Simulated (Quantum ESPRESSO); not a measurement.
# HfWC2 (R-3m) in Quantum ESPRESSO: a series of runs, part 2 of 2

Quantum ESPRESSO 7.5. Earlier steps stand in the parts before.

**10. Band structure, r2SCAN**

Contents of pw.in:

```
&CONTROL
  calculation = 'scf'
  prefix = 'pwscf'
  outdir = './tmp'
  pseudo_dir = './pseudo'
  tprnfor = .true.
  tstress = .true.
  disk_io = 'low'
/
&SYSTEM
  ibrav = 0
  celldm(1) = 8
  nat = 4
  ntyp = 3
  ecutwfc = 88
  nbnd = 42
  input_dft = 'r2scan'
  occupations = 'smearing'
  smearing = 'fd'
  degauss = 0.00367493
  nosym = .true.
/
&ELECTRONS
  conv_thr = 1d-08
  electron_maxstep = 120
  mixing_beta = 0.5
/
ATOMIC_SPECIES
W    183.8400 W_ONCV_PBE-1.2.upf
Hf   178.4900 Hf_ONCV_PBE-1.2.upf
C     12.0110 C_ONCV_PBE-1.2.upf
CELL_PARAMETERS alat
  0.3751293034450   0.2165810043188   1.2314097417868
 -0.3751293034450   0.2165810043188   1.2314097417868
  0.0000000000000  -0.4331620086376   1.2314097417868
ATOMIC_POSITIONS crystal
W      0.5000000000    0.5000000000    0.5000000000
Hf     0.0000000000    0.0000000000    0.0000000000
C      0.7542480000    0.7542480000    0.7542480000
C      0.2457520000    0.2457520000    0.2457520000
K_POINTS automatic
5 5 5 0 0 0
```

Contents of bands.in:

```
&CONTROL
  calculation = 'bands'
  prefix = 'pwscf'
  outdir = './tmp'
  pseudo_dir = './pseudo'
  disk_io = 'low'
  verbosity = 'high'
/
&SYSTEM
  ibrav = 0
  celldm(1) = 8
  nat = 4
  ntyp = 3
  ecutwfc = 88
  nbnd = 42
  input_dft = 'r2scan'
  occupations = 'smearing'
  smearing = 'fd'
  degauss = 0.00367493
  nosym = .true.
/
&ELECTRONS
  conv_thr = 1d-08
  electron_maxstep = 120
  mixing_beta = 0.5
  diago_full_acc = .true.
  startingwfc = 'random'
/
ATOMIC_SPECIES
W    183.8400 W_ONCV_PBE-1.2.upf
Hf   178.4900 Hf_ONCV_PBE-1.2.upf
C     12.0110 C_ONCV_PBE-1.2.upf
CELL_PARAMETERS alat
  0.3751293034450   0.2165810043188   1.2314097417868
 -0.3751293034450   0.2165810043188   1.2314097417868
  0.0000000000000  -0.4331620086376   1.2314097417868
ATOMIC_POSITIONS crystal
W      0.5000000000    0.5000000000    0.5000000000
Hf     0.0000000000    0.0000000000    0.0000000000
C      0.7542480000    0.7542480000    0.7542480000
C      0.2457520000    0.2457520000    0.2457520000
K_POINTS crystal
60
 0.0000000000  0.0000000000  0.0000000000 1
 0.0625000000  0.0000000000  0.0000000000 1
 0.1250000000  0.0000000000  0.0000000000 1
 0.1875000000  0.0000000000  0.0000000000 1
 0.2500000000  0.0000000000  0.0000000000 1
 0.3125000000  0.0000000000  0.0000000000 1
 0.3750000000  0.0000000000  0.0000000000 1
 0.4375000000  0.0000000000  0.0000000000 1
 0.5000000000  0.0000000000  0.0000000000 1
 0.5000000000  0.0374578617 -0.0374578617 1
 0.5000000000  0.0749157234 -0.0749157234 1
 0.5000000000  0.1123735851 -0.1123735851 1
 0.5000000000  0.1498314467 -0.1498314467 1
 0.5000000000  0.1872893084 -0.1872893084 1
 0.8127106916  0.5000000000  0.1872893084 1
 0.7779650592  0.5000000000  0.2220349408 1
 0.7432194268  0.5000000000  0.2567805732 1
 0.7084737944  0.5000000000  0.2915262056 1
 0.6737281620  0.5000000000  0.3262718380 1
 0.6389825296  0.5000000000  0.3610174704 1
 0.6042368972  0.5000000000  0.3957631028 1
 0.5694912648  0.5000000000  0.4305087352 1
 0.5347456324  0.5000000000  0.4652543676 1
 0.5000000000  0.5000000000  0.5000000000 1
 0.3750000000  0.3750000000  0.3750000000 1
 0.2500000000  0.2500000000  0.2500000000 1
 0.1250000000  0.1250000000  0.1250000000 1
 0.0000000000  0.0000000000  0.0000000000 1
 0.0312404231  0.0000000000 -0.0312404231 1
 0.0624808462  0.0000000000 -0.0624808462 1
 0.0937212693  0.0000000000 -0.0937212693 1
 0.1249616924  0.0000000000 -0.1249616924 1
 0.1562021155  0.0000000000 -0.1562021155 1
 0.1874425387  0.0000000000 -0.1874425387 1
 0.2186829618  0.0000000000 -0.2186829618 1
 0.2499233849  0.0000000000 -0.2499233849 1
 0.2811638080  0.0000000000 -0.2811638080 1
 0.3124042311  0.0000000000 -0.3124042311 1
 0.3436446542  0.0000000000 -0.3436446542 1
 0.6563553458  0.3436446542  0.0000000000 1
 0.6250842766  0.3749157234  0.0000000000 1
 0.5938132075  0.4061867925  0.0000000000 1
 0.5625421383  0.4374578617  0.0000000000 1
 0.5312710692  0.4687289308  0.0000000000 1
 0.5000000000  0.5000000000  0.0000000000 1
 0.6563553458  0.6563553458  0.1872893084 1
 0.6407198112  0.6407198112  0.2185603776 1
 0.6250842766  0.6250842766  0.2498314467 1
 0.6094487421  0.6094487421  0.2811025159 1
 0.5938132075  0.5938132075  0.3123735851 1
 0.5781776729  0.5781776729  0.3436446542 1
 0.5625421383  0.5625421383  0.3749157234 1
 0.5469066037  0.5469066037  0.4061867925 1
 0.5312710692  0.5312710692  0.4374578617 1
 0.5156355346  0.5156355346  0.4687289308 1
 0.5000000000  0.5000000000  0.5000000000 1
 0.5000000000  0.0000000000  0.0000000000 1
 0.6042368972  0.1145482181  0.1145482181 1
 0.7084737944  0.2290964361  0.2290964361 1
 0.8127106916  0.3436446542  0.3436446542 1
```

Potentials or basis: SG15 PBE 1.2.

The run is started by

```sh
$ OMP_NUM_THREADS=1 mpirun -n 2 pw.x -nk 2 -in pw.in > pw.out
$ OMP_NUM_THREADS=1 mpirun -n 2 pw.x -nk 2 -in bands.in > bands.out
```

Run time: 18 min. Hardware: 2 MPI ranks of Arm Neoverse V2, shared host; peak memory 0.46 GiB.

The run converged. Its results:

```yaml
Free_energy: -13767.8880 eV
Pressure: -12.4 GPa
Largest_force: 0.021 eV/Å
Band_gap_on_the_k_mesh: none (metal or under the smearing width)
```

Forces on the atoms (eV/Å):
```
W    0.000  0.000 -0.001
Hf   0.000  0.000  0.000
C    0.000  0.000 -0.020
C    0.000  0.000  0.021
```

Stress tensor (GPa, compression positive):
```
-11.90   0.00   0.00
  0.00 -11.90   0.00
  0.00   0.00 -13.45
```

Levels at the corners of the path, in eV from the Fermi level:
```
point  band 28  band 29  band 30  band 31  band 32  band 33  band 34  band 35
    Γ    -1.32    -1.32    -1.09    -0.06    -0.03    -0.03     0.99     0.99
    L    -4.57    -4.36    -3.32    -0.61     0.60     1.52     2.32     5.35
   B1    -4.33    -4.21    -4.14     0.10     0.97     1.62     3.87     4.07
    B    -4.33    -4.21    -4.14     0.10     0.97     1.62     3.87     4.07
    Z    -4.48    -2.89    -2.89    -0.62    -0.62     1.05     1.96     2.16
    Γ    -1.32    -1.32    -1.09    -0.06    -0.03    -0.03     0.99     0.99
    X    -4.37    -4.30    -4.08     0.14     1.27     1.46     3.89     4.09
    Q    -4.37    -4.30    -4.08     0.14     1.27     1.46     3.89     4.09
    F    -4.43    -3.93    -1.47    -1.43     1.41     2.06     2.96     3.33
   P1    -4.77    -3.95    -1.80    -1.47     1.40     2.00     2.94     3.28
    Z    -4.48    -2.89    -2.89    -0.62    -0.62     1.05     1.96     2.16
    L    -4.57    -4.36    -3.32    -0.61     0.60     1.52     2.32     5.35
    P    -4.77    -3.95    -1.80    -1.47     1.40     2.00     2.94     3.28
```

Caveat: the k mesh is coarse (spacing up to 0.46 Å⁻¹), so the values aren't converged; the potentials were made for another functional, which shifts forces and pressure; spin-orbit coupling is left out, which moves the levels of the heavy elements.
